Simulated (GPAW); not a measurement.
Set up this calculation in GPAW 26.7.0, as an ASE script.

| Property | Result |
| --- | --- |
| Task | relaxation of cell and atoms |
| Functional | PBEsol |
| Potentials or basis | PAW data sets generated in the run's folder for this functional |
| Cutoff | 600 eV |
| Basis | pw |
| k mesh | 6 × 6 × 7 |
| Occupations | fermi-dirac, width 0.05 eV |
| Spin | no spin polarisation |
| Maxiter | 150 |
| Optimizer | BFGS |
| Fmax | 0.02 eV/Å |
| Max steps | 60 |
| Convergence | density=1e-05 forces=0.0001 |

Crystal: AlSn.

```
Sn Al
1.0
     4.19811    0.00000    0.00000
    -2.09905    3.63567    0.00000
     0.00000    0.00000    3.30685
Sn Al
1 1
Direct
  0.33333 0.66667 0.50000
  0.00000 0.00000 0.00000
```

The cell comes from a database or a generator and needn't be the stable form of this composition.

One way to write it, as run:

run.py

```python
from ase import Atoms
from ase.filters import FrechetCellFilter
from ase.io import write
from ase.optimize import BFGS
from gpaw import GPAW, PW, setup_paths

setup_paths.insert(0, '.')

atoms = Atoms(['Sn', 'Al'],
              cell=[[4.1981056157, 0.0, 0.0],
                    [-2.0990528078, 3.6356661109, 0.0],
                    [0.0, 0.0, 3.306847]],
              scaled_positions=[[0.3333333333, 0.6666666667, 0.5],
                                [0.0, 0.0, 0.0]],
              pbc=True)

calc = GPAW(mode=PW(600),
            xc='PBEsol',
            kpts={'size': (6, 6, 7), 'gamma': True},
            occupations={'name': 'fermi-dirac', 'width': 0.05},
            nbands=17,
            convergence={'density': 1e-05, 'forces': 0.0001},
            maxiter=150,
            txt='gpaw.txt')
atoms.calc = calc
opt = BFGS(FrechetCellFilter(atoms), trajectory='relax.traj', logfile='-')
done = opt.run(fmax=0.02, steps=60)
calc.write('gs.gpw')
write('result.traj', atoms)
print('Converged:', done)
print('Cell:', atoms.cell.cellpar().round(4))
print('Volume:', round(atoms.get_volume(), 4))
print(atoms.get_scaled_positions().round(5))
```

Potentials or basis: PAW data sets generated in the run's folder for this functional, pw.

The run is started by

```bash
$ gpaw-setup -f PBEsol Al Sn
$ OMP_NUM_THREADS=1 python run.py
```

Results of the run:

The relaxed volume is 24.27 Å³/atom, the relaxed cell is a = 4.188 Å, b = 4.188 Å, c = 3.196 Å, α = 90.00°, β = 90.00°, γ = 120.00° and the space group after relaxing (to 0.05 Å) is P-6m2 (No. 187). The energy gained by relaxing is 16.3 meV/atom and the ionic steps are 6. The pressure after relaxing is 0.0 GPa. The band gap on the k mesh is none (metal or under the smearing width).

Caveat: the real-space grid changes only in steps as the cell moves.

Wall time 70 s on 1 thread of Arm Neoverse V1, on a shared host, peak memory 0.25 GiB.
